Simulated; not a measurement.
# KF (Carobbiite): vibrational, elastic and dielectric response

This session takes KF (Carobbiite) and sets out to find the equilibrium cell, tighten the relaxation for response calculations, compute the phonons at Γ and, if it has a gap, its response to an electric field and compute the elastic constants.

Computed with an electronic-structure code (DFT LDA, scalar-relativistic, plane waves, PAW, unless a step's input says otherwise).

### Step 1. The starting structure

The structure is cubic, space group Fm-3m (No. 225). Conventional cell: a = 5.344 Å, b = 5.344 Å, c = 5.344 Å, α = 90.00°, β = 90.00°, γ = 90.00°. K (site symmetry m-3m) has 6 F at 2.67 Å as nearest neighbours. F (site symmetry m-3m) has 6 K at 2.67 Å as nearest neighbours.

As a file:

```
K F
1.0
     0.00000    2.67185    2.67185
     2.67185    0.00000    2.67185
     2.67185    2.67185    0.00000
K F
1 1
Direct
  0.00000 0.00000 0.00000
  0.50000 0.50000 0.50000
```

Source of the structure: the Crystallography Open Database.

### Step 2. A first look at the start

Input file input.yaml:

```yaml
crystal:
  lattice:
    - [0.0, 2.67185, 2.67185]
    - [2.67185, 0.0, 2.67185]
    - [2.67185, 2.67185, 0.0]
  atoms:
    - { symbol: K, position: [0.0, 0.0, 0.0] }
    - { symbol: F, position: [0.5, 0.5, 0.5] }
basis:
  ecutwfc: 420
kpoints:
  mp_grid: { grid: [6, 6, 6] }
hamiltonian:
  xc: lda
scf:
  occupations: { method: gaussian, width: 0.1 }
output:
  forces: true
  stress: true
  eigenvalues: true
```

On the command line:

```sh
> dft run input.yaml --threads 1 --pin off --max-ram 2560MiB --backend cpu --events-out ev --progress --plain --runs-dir out
```

Output, cut to the lines that bear on the results:

```text
Warning: RAYON_NUM_THREADS=1 ignored (pool sized by the plan → 1); use --threads N
[...]
Pseudopotentials: kind: paw
Pseudopotential: K, paw, valence charge 9, recommended cutoff 420 eV (normal), K.paw
Pseudopotential: F, paw, valence charge 7, recommended cutoff 420 eV (normal), F.paw
Functional definition: SPW92
[...]
Crystal: 2 atoms, lattice volume = 38.148 Å³
Basis set: ecut = 420 eV, 725 PW (Γ)
Bands: 12, of which v1, the nominal top of the filled ones, is band 8 counted from 1 (7 counted from 0)
Symmetry: 48 space group operations
Space group: Fm-3m (ITA 225), of the structure as read, at distance tolerance 3.4e-5 Å
k-points: 16 of 216
[...]
SCF iter   1: F=—  HF=-2292.754310 eV  |F-HF|=—  |Δ(HF+E_count)|=         —  Δρ=1.54e-2  dr2=6.90e-2  ethr=1.77e-3  ⟨swp⟩=5.3  Hψ=1164  notcnv=0
[...]
SCF iter   6: F=-2292.733393 eV  HF=-2292.733393 eV  |F-HF|=6.50e-9  |Δ(HF+E_count)|=   2.78e-8  Δρ=5.56e-6  dr2=7.48e-9  ethr=3.39e-10  ⟨swp⟩=2.1  Hψ=639  notcnv=0
[...]
SCF converged after 6 iterations
Free energy (F): -2292.733393 eV
[...]
E sigma→0 (E₀):  -2292.733393 eV
Fermi energy:    3.912815 eV
[...]
--- Forces (eV/Å), atoms counted from 1 ---
  atom   1  K     -0.00000000     0.00000000    -0.00000000
  atom   2  F      0.00000000    -0.00000000     0.00000000
[...]
--- Stress (GPa, compression-positive) ---
       -3.498114       0.000000      -0.000000
       -0.000000      -3.498114      -0.000000
       -0.000000       0.000000      -3.498114
  P = ⅓ Tr σ = -3.4981 GPa (-34.981 kbar)
--- Band table (eV; the first three rows and the last of 16) ---
  k-point 0: bands = ["-24.6597", "-17.2293", "-8.0937", "-8.0937", "-8.0937", "1.0080", "1.0080", "1.0080", "6.8158", "11.5371", "11.5371", "11.5371"]
[...]
```

Run time: 1.2 s. Hardware: 1 thread of Arm Neoverse V1, shared host; peak memory 0.25 GiB.

From the probe: pressure -3.5 GPa, largest force 0.00 eV/Å, gap on this mesh 5.81 eV. The gap decides the next run's mesh: 8×8×8 points and a smearing of 0.02 eV.

### Step 3. The relaxation

input.yaml, as its differences from that of step 2:

```diff
@@ -11,3 +11,3 @@
 kpoints:
-  mp_grid: { grid: [6, 6, 6] }
+  mp_grid: { grid: [8, 8, 8] }
 hamiltonian:
@@ -15,3 +15,3 @@
 scf:
-  occupations: { method: gaussian, width: 0.1 }
+  occupations: { method: gaussian, width: 0.02 }
 output:
@@ -20 +20,6 @@
   eigenvalues: true
+relax:
+  adjacent_minimum: "off"
+  f_tol: 0.005
+  max_steps: 80
+  cell: { stress_tol: 0.05 }
```

On the command line:

```sh
> dft run input.yaml --threads 1 --pin off --max-ram 2560MiB --backend cpu --events-out ev --progress --plain --runs-dir out
```

Output:

```text
Warning: RAYON_NUM_THREADS=1 ignored (pool sized by the plan → 1); use --threads N
Engine: dft, aarch64-unknown-linux-gnu
[... 4 set-up lines as earlier in the session ...]
  exchange = slater_x
  correlation = pw_c
Crystal: 2 atoms, lattice volume = 38.148 Å³
Basis set: ecut = 420 eV, 725 PW (Γ)
Bands: 12, of which v1, the nominal top of the filled ones, is band 8 counted from 1 (7 counted from 0)
[... 2 set-up lines as earlier in the session ...]
k-points: 29 of 512
Non-local potential: K, projectors of the file, l = 0: 3, l = 1: 2, l = 2: 2
Non-local potential: F, projectors of the file, l = 0: 2, l = 1: 2, l = 2: 1
PAW form: soft (Blöchl's): semilocal exchange-correlation on the pseudo side does not see the compensation charge
PAW frozen core: K, regenerated for the run's functional, and the local potential with it (the file was generated under x = pbe(κ = 0.804, μ = 0.2195149727645171), c = pbe(β = 0.06672455060314922))
PAW frozen core: F, regenerated for the run's functional, and the local potential with it (the file was generated under x = pbe(κ = 0.804, μ = 0.2195149727645171), c = pbe(β = 0.06672455060314922))
PAW one-centre angular grid: K, 110 points (default); XC on 64 Gauss nodes
PAW one-centre angular grid: F, 110 points (default); XC on 64 Gauss nodes
Initial density: superposition of atomic densities (neutral atoms: chi_scale 0, normalization atom), corrected by the library's trained network
Initial wavefunctions: pseudopotential atomic-orbital guess
Functional: x = slater, c = lda
SCF iter   1: F=—  HF=-2292.754365 eV  |F-HF|=—  |Δ(HF+E_count)|=         —  Δρ=1.54e-2  dr2=6.89e-2  ethr=1.77e-3  ⟨swp⟩=6.1  Hψ=2280  notcnv=0
preconditioner: auto → none  [insulator: Δε(μ)=5.514 eV  Ē_g=17.081 eV  σ=0.020 eV  W_gap=1.00  n_scr=14 (ndim 8)  ℏωp=22.5 eV  f_vac=0.122  D(μ)=0.00/eV (n_scr^D=0)  ε∞_Penn≈2.7]
SCF iter   2: F=—  HF=-2292.740440 eV  |F-HF|=—  |Δ(HF+E_count)|=   1.39e-2  Δρ=1.07e-2  dr2=2.32e-2  ethr=4.31e-4  ⟨swp⟩=2.0  Hψ=893  notcnv=0
SCF iter   3: F=—  HF=-2292.733788 eV  |F-HF|=—  |Δ(HF+E_count)|=   6.65e-3  Δρ=2.17e-3  dr2=8.50e-4  ethr=1.45e-4  ⟨swp⟩=2.0  Hψ=641  notcnv=0
SCF iter   4: F=—  HF=-2292.733491 eV  |F-HF|=—  |Δ(HF+E_count)|=   2.97e-4  Δρ=4.02e-4  dr2=1.99e-5  ethr=5.31e-6  ⟨swp⟩=2.0  Hψ=539  notcnv=0
SCF iter   5: F=—  HF=-2292.733483 eV  |F-HF|=—  |Δ(HF+E_count)|=   7.98e-6  Δρ=2.09e-5  dr2=6.13e-8  ethr=1.24e-7  ⟨swp⟩=2.3  Hψ=515  notcnv=0
SCF iter   6: F=-2292.733483 eV  HF=-2292.733483 eV  |F-HF|=8.03e-9  |Δ(HF+E_count)|=   2.88e-8  Δρ=6.10e-6  dr2=9.12e-9  ethr=3.83e-10  ⟨swp⟩=1.6  Hψ=1044  notcnv=0
SCF 1 converged in 6 iterations: F = -2292.733483 eV  dr2 = 9.12e-9
relax step   1: F+E_penalty+E_count = -2292.73348302 eV  Δ(F+E_penalty+E_count) = +0.000e0 eV  max|allowed force component| = 1.606e-29 eV/Å  Δτ_max = 0.0000 Å  P = -3.497 GPa  Ω = 38.148 Å³  (6 SCF iters, dr2 threshold 1.00e-7 eV, accepted)
Crystal: 2 atoms, lattice volume = 34.287 Å³
Basis set: ecut = 420 eV, 645 PW (Γ)
Initial density: handed on by an earlier stage of this run
Initial wavefunctions: those handed on with the density
iter 1 solved again at ethr=2.05e-4 eV; its pass at ethr=3.10e-3 eV (dr2=3.28e-2 eV) is discarded
SCF iter   1: F=—  HF=-2292.796016 eV  |F-HF|=—  |Δ(HF+E_count)|=         —  Δρ=8.94e-3  dr2=3.28e-2  ethr=2.05e-4  ⟨swp⟩=1.0  Hψ=2591  notcnv=0
preconditioner: auto → none  [insulator: Δε(μ)=6.138 eV  Ē_g=19.894 eV  σ=0.020 eV  W_gap=1.00  n_scr=8 (ndim 8)  ℏωp=25.4 eV  f_vac=0.067  D(μ)=0.00/eV (n_scr^D=0)  ε∞_Penn≈2.6]
SCF iter   2: F=—  HF=-2292.788660 eV  |F-HF|=—  |Δ(HF+E_count)|=   7.36e-3  Δρ=8.96e-3  dr2=1.28e-2  ethr=2.05e-4  ⟨swp⟩=2.5  Hψ=684  notcnv=0
SCF iter   3: F=—  HF=-2292.785232 eV  |F-HF|=—  |Δ(HF+E_count)|=   3.43e-3  Δρ=1.84e-3  dr2=5.31e-4  ethr=7.97e-5  ⟨swp⟩=2.0  Hψ=562  notcnv=0
SCF iter   4: F=—  HF=-2292.785042 eV  |F-HF|=—  |Δ(HF+E_count)|=   1.90e-4  Δρ=3.32e-4  dr2=1.30e-5  ethr=3.32e-6  ⟨swp⟩=2.0  Hψ=551  notcnv=0
SCF iter   5: F=—  HF=-2292.785044 eV  |F-HF|=—  |Δ(HF+E_count)|=   1.92e-6  Δρ=3.35e-5  dr2=2.39e-7  ethr=8.14e-8  ⟨swp⟩=2.6  Hψ=577  notcnv=0
SCF iter   6: F=-2292.785044 eV  HF=-2292.785044 eV  |F-HF|=2.18e-9  |Δ(HF+E_count)|=   1.65e-7  Δρ=2.96e-6  dr2=2.65e-9  ethr=1.25e-9  ⟨swp⟩=5.0  Hψ=1486  notcnv=0
SCF 2 converged in 6 iterations: F = -2292.785044 eV  dr2 = 2.65e-9
relax step   2: F+E_penalty+E_count = -2292.78504449 eV  Δ(F+E_penalty+E_count) = -5.156e-2 eV  max|allowed force component| = 8.230e-29 eV/Å  Δτ_max = 0.0000 Å  P = +0.508 GPa  Ω = 34.287 Å³  energy of the carried Pulay correction = +1.117e-2 eV  (6 SCF iters, dr2 threshold 2.00e-7 eV, accepted)
Crystal: 2 atoms, lattice volume = 34.733 Å³
iter 1 solved again at ethr=2.27e-6 eV; its pass at ethr=3.10e-3 eV (dr2=3.63e-4 eV) is discarded
SCF iter   1: F=—  HF=-2292.784440 eV  |F-HF|=—  |Δ(HF+E_count)|=         —  Δρ=1.01e-3  dr2=4.51e-4  ethr=2.27e-6  ⟨swp⟩=2.0  Hψ=2432  notcnv=0
preconditioner: auto → none  [insulator: Δε(μ)=6.341 eV  Ē_g=19.936 eV  σ=0.020 eV  W_gap=1.00  n_scr=8 (ndim 8)  ℏωp=25.2 eV  f_vac=0.085  D(μ)=0.00/eV (n_scr^D=0)  ε∞_Penn≈2.6]
SCF iter   2: F=—  HF=-2292.784330 eV  |F-HF|=—  |Δ(HF+E_count)|=   1.10e-4  Δρ=1.03e-3  dr2=1.70e-4  ethr=2.27e-6  ⟨swp⟩=2.0  Hψ=663  notcnv=0
SCF iter   3: F=—  HF=-2292.784286 eV  |F-HF|=—  |Δ(HF+E_count)|=   4.33e-5  Δρ=2.10e-4  dr2=8.34e-6  ethr=1.06e-6  ⟨swp⟩=2.0  Hψ=471  notcnv=0
SCF iter   4: F=—  HF=-2292.784283 eV  |F-HF|=—  |Δ(HF+E_count)|=   2.99e-6  Δρ=4.57e-5  dr2=2.58e-7  ethr=5.21e-8  ⟨swp⟩=2.0  Hψ=509  notcnv=0
SCF iter   5: F=-2292.784283 eV  HF=-2292.784283 eV  |F-HF|=3.01e-9  |Δ(HF+E_count)|=   2.55e-9  Δρ=4.45e-6  dr2=4.10e-9  ethr=1.25e-9  ⟨swp⟩=3.5  Hψ=1141  notcnv=0
SCF 3 converged in 5 iterations: F = -2292.784283 eV  dr2 = 4.10e-9
relax step   3: F+E_penalty+E_count = -2292.78428338 eV  Δ(F+E_penalty+E_count) = +7.611e-4 eV  max|allowed force component| = 9.782e-29 eV/Å  Δτ_max = 0.0000 Å  P = -0.077 GPa  Ω = 34.733 Å³  energy of the carried Pulay correction = +9.821e-3 eV  (5 SCF iters, dr2 threshold 2.00e-7 eV, accepted)
Crystal: 2 atoms, lattice volume = 34.673 Å³
iter 1 solved again at ethr=4.23e-8 eV; its pass at ethr=3.10e-3 eV (dr2=6.77e-6 eV) is discarded
SCF iter   1: F=—  HF=-2292.784481 eV  |F-HF|=—  |Δ(HF+E_count)|=         —  Δρ=1.37e-4  dr2=8.19e-6  ethr=4.23e-8  ⟨swp⟩=2.0  Hψ=2340  notcnv=0
preconditioner: auto → none  [insulator: Δε(μ)=6.317 eV  Ē_g=19.932 eV  σ=0.020 eV  W_gap=1.00  n_scr=8 (ndim 8)  ℏωp=25.2 eV  f_vac=0.081  D(μ)=0.00/eV (n_scr^D=0)  ε∞_Penn≈2.6]
SCF iter   2: F=—  HF=-2292.784479 eV  |F-HF|=—  |Δ(HF+E_count)|=   1.99e-6  Δρ=1.40e-4  dr2=3.10e-6  ethr=4.23e-8  ⟨swp⟩=2.0  Hψ=551  notcnv=0
SCF iter   3: F=—  HF=-2292.784478 eV  |F-HF|=—  |Δ(HF+E_count)|=   8.24e-7  Δρ=2.80e-5  dr2=1.44e-7  ethr=1.94e-8  ⟨swp⟩=2.0  Hψ=471  notcnv=0
SCF iter   4: F=-2292.784478 eV  HF=-2292.784478 eV  |F-HF|=8.27e-10  |Δ(HF+E_count)|=   6.04e-8  Δρ=5.82e-6  dr2=4.05e-9  ethr=9.37e-11  ⟨swp⟩=3.0  Hψ=1257  notcnv=0
SCF 4 converged in 4 iterations: F = -2292.784478 eV  dr2 = 4.05e-9
relax step   4: F+E_penalty+E_count = -2292.78447777 eV  Δ(F+E_penalty+E_count) = -1.944e-4 eV  max|allowed force component| = 5.473e-30 eV/Å  Δτ_max = 0.0000 Å  P = -0.002 GPa  Ω = 34.673 Å³  energy of the carried Pulay correction = +1.000e-2 eV  (4 SCF iters, dr2 threshold 1.50e-8 eV, accepted)
Initial wavefunctions: pseudopotential atomic-orbital guess (no wavefunctions were taken with the density)
iter 1 solved again at ethr=1.62e-6 eV; its pass at ethr=3.10e-3 eV (dr2=2.59e-4 eV) is discarded
SCF iter   1: F=—  HF=-2292.778661 eV  |F-HF|=—  |Δ(HF+E_count)|=         —  Δρ=6.83e-4  dr2=2.26e-5  ethr=1.62e-6  ⟨swp⟩=2.1  Hψ=2984  notcnv=0
preconditioner: auto → none  [insulator: Δε(μ)=6.319 eV  Ē_g=19.933 eV  σ=0.020 eV  W_gap=1.00  n_scr=8 (ndim 8)  ℏωp=25.2 eV  f_vac=0.083  D(μ)=0.00/eV (n_scr^D=0)  ε∞_Penn≈2.6]
SCF iter   2: F=—  HF=-2292.778657 eV  |F-HF|=—  |Δ(HF+E_count)|=   3.78e-6  Δρ=2.99e-4  dr2=1.01e-5  ethr=1.41e-7  ⟨swp⟩=2.0  Hψ=551  notcnv=0
SCF iter   3: F=—  HF=-2292.778656 eV  |F-HF|=—  |Δ(HF+E_count)|=   1.16e-6  Δρ=1.80e-4  dr2=2.97e-6  ethr=6.31e-8  ⟨swp⟩=2.0  Hψ=455  notcnv=0
SCF iter   4: F=—  HF=-2292.778654 eV  |F-HF|=—  |Δ(HF+E_count)|=   1.95e-6  Δρ=1.37e-5  dr2=1.70e-8  ethr=1.86e-8  ⟨swp⟩=2.0  Hψ=551  notcnv=0
SCF iter   5: F=—  HF=-2292.778655 eV  |F-HF|=—  |Δ(HF+E_count)|=   3.39e-7  Δρ=2.30e-6  dr2=5.54e-10  ethr=1.06e-10  ⟨swp⟩=2.0  Hψ=551  notcnv=0
SCF iter   6: F=-2292.778655 eV  HF=-2292.778655 eV  |F-HF|=4.55e-13  |Δ(HF+E_count)|=  6.32e-11  Δρ=1.04e-7  dr2=1.61e-12  ethr=1.00e-12  ⟨swp⟩=4.1  Hψ=1466  notcnv=0
SCF 5 converged in 6 iterations: F = -2292.778655 eV  dr2 = 1.61e-12
relax step   5: F+E_penalty+E_count = -2292.77865451 eV  Δ(F+E_penalty+E_count) = +5.823e-3 eV  max|allowed force component| = 8.825e-30 eV/Å  Δτ_max = 0.0000 Å  P = -0.350 GPa  Ω = 34.673 Å³  stress off target by 3.50e-1 GPa  SCF on the basis re-selected at this cell (its energy is not comparable with the rows above)  (6 SCF iters)
basis re-selected at this cell: Δ(F+E_penalty+E_count) = +5.823e-3 eV, ΔP = -0.348 GPa vs the last step (what re-selecting the basis moved, of the pressure what is left beyond the Pulay correction that the steps carried, after the strain that the cell walked since its last selection, with what the two solves' SCF thresholds leave and, on support functions, any second-order correction that the steps lacked; it is no measure of the basis error at this ecutwfc). The dense FFT grid was sized anew with the basis: this SCF ran on 25×25×25 points, the steps before it on 27×27×27, so part of this shift can come from that change (see relax.cell in the input reference). This SCF's stress stands 3.50e-1 GPa from its target on what of the cell is left free (relax.cell.stress_tol is 5.00e-2 GPa) and its largest allowed force component is 8.83e-30 eV/Å (relax.f_tol is 5.00e-3 eV/Å): not within both, so this SCF does not close the relaxation
Crystal: 2 atoms, lattice volume = 34.399 Å³
iter 1 solved again at ethr=8.90e-7 eV; its pass at ethr=3.10e-3 eV (dr2=1.42e-4 eV) is discarded
SCF iter   1: F=—  HF=-2292.779818 eV  |F-HF|=—  |Δ(HF+E_count)|=         —  Δρ=6.25e-4  dr2=1.67e-4  ethr=8.90e-7  ⟨swp⟩=2.1  Hψ=2408  notcnv=0
preconditioner: auto → none  [insulator: Δε(μ)=6.348 eV  Ē_g=19.956 eV  σ=0.020 eV  W_gap=1.00  n_scr=8 (ndim 8)  ℏωp=25.3 eV  f_vac=0.080  D(μ)=0.00/eV (n_scr^D=0)  ε∞_Penn≈2.6]
SCF iter   2: F=—  HF=-2292.779777 eV  |F-HF|=—  |Δ(HF+E_count)|=   4.11e-5  Δρ=6.30e-4  dr2=6.11e-5  ethr=8.90e-7  ⟨swp⟩=2.0  Hψ=594  notcnv=0
SCF iter   3: F=—  HF=-2292.779761 eV  |F-HF|=—  |Δ(HF+E_count)|=   1.61e-5  Δρ=1.35e-4  dr2=3.18e-6  ethr=3.82e-7  ⟨swp⟩=2.0  Hψ=495  notcnv=0
SCF iter   4: F=-2292.779760 eV  HF=-2292.779760 eV  |F-HF|=8.67e-9  |Δ(HF+E_count)|=   1.14e-6  Δρ=2.93e-5  dr2=9.74e-8  ethr=1.25e-9  ⟨swp⟩=3.0  Hψ=1263  notcnv=0
SCF 6 converged in 4 iterations: F = -2292.779760 eV  dr2 = 9.74e-8
relax step   6: F+E_penalty+E_count = -2292.77975958 eV  Δ(F+E_penalty+E_count) = -1.105e-3 eV  max|allowed force component| = 5.351e-29 eV/Å  Δτ_max = 0.0000 Å  P = +0.017 GPa  Ω = 34.399 Å³  energy of the carried Pulay correction = +8.188e-4 eV  (4 SCF iters, dr2 threshold 2.00e-7 eV, accepted)
iter 1 solved again at ethr=2.19e-6 eV; its pass at ethr=3.10e-3 eV (dr2=3.51e-4 eV) is discarded
SCF iter   1: F=—  HF=-2292.778750 eV  |F-HF|=—  |Δ(HF+E_count)|=         —  Δρ=7.68e-5  dr2=3.29e-7  ethr=2.19e-6  ⟨swp⟩=2.3  Hψ=2991  notcnv=0
eigensolver tolerance schedule: the retry pair's looser diagonalisation over-reported the residual by 1067.99 of it (diagonalisation noise at 3.11 of the residual, at the tolerance the schedule requests for it); recorded, not acted on — ethr = c·dr2/N_el stays at c = 1.0e-1
preconditioner: auto → none  [insulator: Δε(μ)=6.366 eV  Ē_g=19.962 eV  σ=0.020 eV  W_gap=1.00  n_scr=8 (ndim 8)  ℏωp=25.3 eV  f_vac=0.080  D(μ)=0.00/eV (n_scr^D=0)  ε∞_Penn≈2.6]
SCF iter   2: F=—  HF=-2292.778749 eV  |F-HF|=—  |Δ(HF+E_count)|=   9.41e-7  Δρ=3.62e-5  dr2=1.60e-7  ethr=2.05e-9  ⟨swp⟩=2.0  Hψ=570  notcnv=0
SCF iter   3: F=—  HF=-2292.778749 eV  |F-HF|=—  |Δ(HF+E_count)|=   2.60e-9  Δρ=2.04e-5  dr2=4.30e-8  ethr=9.98e-10  ⟨swp⟩=2.0  Hψ=527  notcnv=0
SCF iter   4: F=—  HF=-2292.778749 eV  |F-HF|=—  |Δ(HF+E_count)|=   9.43e-9  Δρ=1.53e-6  dr2=2.35e-10  ethr=2.69e-10  ⟨swp⟩=2.0  Hψ=551  notcnv=0
SCF iter   5: F=-2292.778749 eV  HF=-2292.778749 eV  |F-HF|=1.82e-12  |Δ(HF+E_count)|=  2.27e-12  Δρ=2.32e-7  dr2=8.31e-12  ethr=1.00e-12  ⟨swp⟩=3.0  Hψ=1404  notcnv=0
SCF 7 converged in 5 iterations: F = -2292.778749 eV  dr2 = 8.31e-12
relax step   7: F+E_penalty+E_count = -2292.77874894 eV  Δ(F+E_penalty+E_count) = +1.011e-3 eV  max|allowed force component| = 7.875e-29 eV/Å  Δτ_max = 0.0000 Å  P = -0.011 GPa  Ω = 34.399 Å³  stress off target by 1.12e-2 GPa  SCF on the basis re-selected at this cell (its energy is not comparable with the rows above)  (5 SCF iters)
basis re-selected at this cell: Δ(F+E_penalty+E_count) = +1.011e-3 eV, ΔP = -0.028 GPa vs the last step (what re-selecting the basis moved, of the pressure what is left beyond the Pulay correction that the steps carried, after the strain that the cell walked since its last selection, with what the two solves' SCF thresholds leave and, on support functions, any second-order correction that the steps lacked; it is no measure of the basis error at this ecutwfc). This SCF's stress stands 1.12e-2 GPa from its target on what of the cell is left free (relax.cell.stress_tol is 5.00e-2 GPa) and its largest allowed force component is 7.88e-29 eV/Å (relax.f_tol is 5.00e-3 eV/Å): within both
SCF converged after 5 iterations
Free energy (F): -2292.778749 eV
Harris-Foulkes:  -2292.778749 eV  (|F-HF|=1.82e-12)
Internal energy: -2292.778749 eV  (E = F + TS)
E sigma→0 (E₀):  -2292.778749 eV
Fermi energy:    4.958724 eV
--- Per-component energies (eV) ---
  E_band       = -115.011154
  E_kinetic    = 460.908225
  E_local      = -1056.717987  (includes V_loc(G=0)·N_el)
  E_nonlocal   = 91.155847
  E_hartree    = 376.671418
  E_xc         = -212.317732
  E_vxc        = -266.262585  (∫ρ·V_xc dr)
  E_paw        = -930.124508  (= ΣΔE_a)
  E_vpaw       = -97.439540  (= ΣTr[D̂ρ^β])
  E_aug_tail   = 0.001989  (compensation charges beyond the density's cutoff)
  E_ewald      = -1022.726753
  E_core_change = 0.370752  (= ΣΔE_core)
  E_smearing   = -0.000000  (= −TS)
  E_closure    = 0.000000  (closes the sum)
  Σ components = -2292.778749   (vs F -2292.778749, Δ=0.00e0)
--- Forces (eV/Å), atoms counted from 1 ---
  atom   1  K     -0.00000000    -0.00000000    -0.00000000
  atom   2  F      0.00000000    -0.00000000    -0.00000000
  max |Σ_I F_I| component: 1.45e-28 eV/Å
--- Stress (GPa, compression-positive) ---
       -0.011200      -0.000000      -0.000000
       -0.000000      -0.011200      -0.000000
       -0.000000      -0.000000      -0.011200
  P = ⅓ Tr σ = -0.0112 GPa (-0.112 kbar)
--- Band table (eV; the first three rows and the last of 29) ---
  k-point 0: bands = ["-23.6401", "-16.5129", "-6.9760", "-6.9760", "-6.9760", "1.7756", "1.7756", "1.7756", "8.1418", "12.5715", "12.5715", "12.5715"]
  k-point 1: bands = ["-23.6161", "-16.5379", "-7.0289", "-6.9826", "-6.9826", "1.6007", "1.7037", "1.7037", "8.6233", "12.2836", "12.8089", "12.8089"]
  k-point 2: bands = ["-23.5572", "-16.5991", "-7.1553", "-6.9982", "-6.9982", "1.2366", "1.5362", "1.5362", "9.7835", "11.9342", "13.4062", "13.4062"]
  k-point 28: bands = ["-23.4324", "-16.6139", "-7.5565", "-7.5565", "-7.0801", "1.2602", "1.6571", "1.6571", "11.5699", "11.5699", "13.4381", "15.7584"]
--- Relaxed structure (5 steps of the walk, 5 accepted, 2 SCFs on fresh bases) ---
  F+E_penalty+E_count = -2292.77874894 eV   max|allowed force component| = 7.875e-29 eV/Å   (the final SCF, on the basis selected at the relaxed cell)
  cell:  # Å, volume = 34.3985 Å³
    - [2.980795192248287e-33, 2.581288974259542, 2.581288974259542]
    - [2.581288974259542, -7.643058049343389e-35, 2.581288974259542]
    - [2.581288974259542, 2.581288974259542, -4.076272096272797e-34]
  atoms:
    - { symbol: K, position: [-1.4078566845032315e-37, 9.385711141153444e-38, 1.689428037170681e-36] }
    - { symbol: F, position: [0.49999999999999994, 0.49999999999999994, 0.49999999999999994] }
```

It took 6.7 s on 1 thread of Arm Neoverse V1, shared host; peak memory 0.27 GiB.

Step by step:

```
step  energy from step 1 (eV/cell)  largest force component (eV/Å)  pressure (GPa)  volume (Å³)
   1                        0.0000                          0.0000           -3.50        38.15
   2                       -0.0516                          0.0000            0.51        34.29
   3                       -0.0508                          0.0000           -0.08        34.73
   4                       -0.0510                          0.0000            0.00        34.67
   5                       -0.0452                          0.0000           -0.35        34.67
   6                       -0.0463                          0.0000            0.02        34.40
   7                       -0.0453                          0.0000           -0.01        34.40
```

Step 1 is the start. Steps 5, 7 each repeat the geometry before them on a plane-wave basis chosen anew, so the energy can jump there without any move. The walk judges its steps with a correction for the finite basis (Pulay term) that this column leaves out, so accepted steps can climb here and lower ones be refused.

Lengths and angles in the start's conventional setting:

|  | before | after | change |
| --- | --- | --- | --- |
| a (Å) | 5.344 | 5.163 | -3.4 % |
| b (Å) | 5.344 | 5.163 | -3.4 % |
| c (Å) | 5.344 | 5.163 | -3.4 % |
| volume (Å³/atom) | 19.07 | 17.20 | -9.8 % |
| shortest distance (Å) | 2.672 | 2.581 | -3.4 % |
| space group (0.01 Å) | Fm-3m | Fm-3m | same |

Forces and stress were held to the start's 48 operations: a distortion of lower symmetry was not tested.

(Continued in part 2 of 2.)
